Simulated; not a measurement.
# ZnCd3S4: a relaxation

Aim: relax the cell and atoms of ZnCd3S4.

Computed with an electronic-structure code (DFT PBEsol, scalar-relativistic, plane waves, PAW, unless a step's input says otherwise).

### 1 Starting point

Symmetry: P-43m, No. 215, cubic system. Conventional cell: a = 5.760 Å, b = 5.760 Å, c = 5.760 Å, α = 90.00°, β = 90.00°, γ = 90.00°. Zn (site symmetry -43m) is surrounded by 4 S at 2.36 Å. Around Cd (site symmetry -42m) lie 4 S at 2.54 Å. S (site symmetry 3m) has 1 Zn at 2.36 Å and 3 Cd at 2.54 Å as nearest neighbours.

As a file:

```xyz
8
Lattice="5.7595 0.0000 0.0000 0.0000 5.7595 0.0000 0.0000 0.0000 5.7595" Properties=species:S:1:pos:R:3 pbc="T T T"
Zn    0.0000    0.0000    0.0000
Cd    0.0000    2.8798    2.8798
Cd    2.8798    2.8798    0.0000
Cd    2.8798    0.0000    2.8798
S     4.3980    4.3980    1.3615
S     4.3980    1.3615    4.3980
S     1.3615    4.3980    4.3980
S     1.3615    1.3615    1.3615
```

The structure comes from the Materials Project (structure only).

### 2 A first look at the start

The input, input.yaml:

```yaml
crystal:
  lattice:
    - [5.75954623, 0.0, 0.0]
    - [0.0, 5.75954623, 0.0]
    - [0.0, 0.0, 5.75954623]
  atoms:
    - { symbol: Zn, position: [0.0, 0.0, 0.0] }
    - { symbol: Cd, position: [0.0, 0.5, 0.5] }
    - { symbol: Cd, position: [0.5, 0.5, 0.0] }
    - { symbol: Cd, position: [0.5, 0.0, 0.5] }
    - { symbol: S, position: [0.76360863, 0.76360863, 0.23639137] }
    - { symbol: S, position: [0.76360863, 0.23639137, 0.76360863] }
    - { symbol: S, position: [0.23639137, 0.76360863, 0.76360863] }
    - { symbol: S, position: [0.23639137, 0.23639137, 0.23639137] }
basis:
  ecutwfc: 420
kpoints:
  mp_grid: { grid: [4, 4, 4] }
hamiltonian:
  xc: pbesol
scf:
  occupations: { method: gaussian, width: 0.1 }
output:
  forces: true
  stress: true
  eigenvalues: true
```

Started as:

```console
$ dft run input.yaml --threads 4 --pin off --max-ram 9216MiB --backend cpu --events-out ev --progress --plain --runs-dir out
```

Standard output, shortened:

```text
Warning: RAYON_NUM_THREADS=4 ignored (pool sized by the plan → 4); use --threads N
[...]
Pseudopotentials: kind: paw
Pseudopotential: Zn, paw, valence charge 12, recommended cutoff 420 eV (normal), Zn.paw
Pseudopotential: Cd, paw, valence charge 20, recommended cutoff 420 eV (normal), Cd.paw
Pseudopotential: S, paw, valence charge 6, recommended cutoff 420 eV (normal), S.paw
Functional definition: PBEsol
[...]
Crystal: 8 atoms, lattice volume = 191.058 Å³
Basis set: ecut = 420 eV, 3743 PW (Γ), exchange–correlation on 80×80×80 points (8 copies of the dense FFT grid, shifted against one another)
Bands: 58, of which v1, the nominal top of the filled ones, is band 48 counted from 1 (47 counted from 0)
Symmetry: 24 space group operations
Space group: P-43m (ITA 215), of the structure as read, at distance tolerance 5.8e-5 Å
k-points: 10 of 64 (time reversal used)
[...]
SCF iter   1: F=—  HF=-31378.018978 eV  |F-HF|=—  |Δ(HF+E_count)|=         —  Δρ=5.26e-3  dr2=7.10e-2  ethr=1.77e-3  ⟨swp⟩=8.2  Hψ=2232  notcnv=0  defer=1
[...]
SCF iter   8: F=-31377.998521 eV  HF=-31377.998521 eV  |F-HF|=2.15e-8  |Δ(HF+E_count)|=   6.66e-7  Δρ=2.41e-6  dr2=9.58e-9  ethr=1.04e-10  ⟨swp⟩=7.5  Hψ=2296  notcnv=0
[...]
SCF converged after 8 iterations
Free energy (F): -31377.998521 eV
[...]
E sigma→0 (E₀):  -31377.998521 eV
Fermi energy:    6.922345 eV
[...]
--- Forces (eV/Å), atoms counted from 1 ---
  atom   1  Zn    -0.00000000    -0.00000000    -0.00000000
  atom   2  Cd    -0.00000000     0.00000000    -0.00000000
  atom   3  Cd    -0.00000000     0.00000000     0.00000000
  atom   4  Cd    -0.00000000     0.00000000     0.00000000
  atom   5  S     -0.03326540    -0.03326540     0.03326540
  atom   6  S     -0.03326540     0.03326540    -0.03326540
  atom   7  S      0.03326540    -0.03326540    -0.03326540
  atom   8  S      0.03326540     0.03326540     0.03326540
[...]
--- Stress (GPa, compression-positive) ---
       -1.768764       0.000000       0.000000
        0.000000      -1.768764      -0.000000
        0.000000      -0.000000      -1.768764
  P = ⅓ Tr σ = -1.7688 GPa (-17.688 kbar)
--- Band table (eV; the first three rows and the last of 10) ---
[...]
```

It took 1.4 s on 4 threads of INTEL XEON PLATINUM 8581C at 2.30GHz (Emerald Rapids), shared host; peak memory 0.61 GiB.

The probe gives pressure -1.8 GPa, largest force 0.06 eV/Å, gap on this mesh 1.13 eV. The gap decides the next run's mesh: 6×6×6 points and a smearing of 0.02 eV.

[end of part 1 of 2]
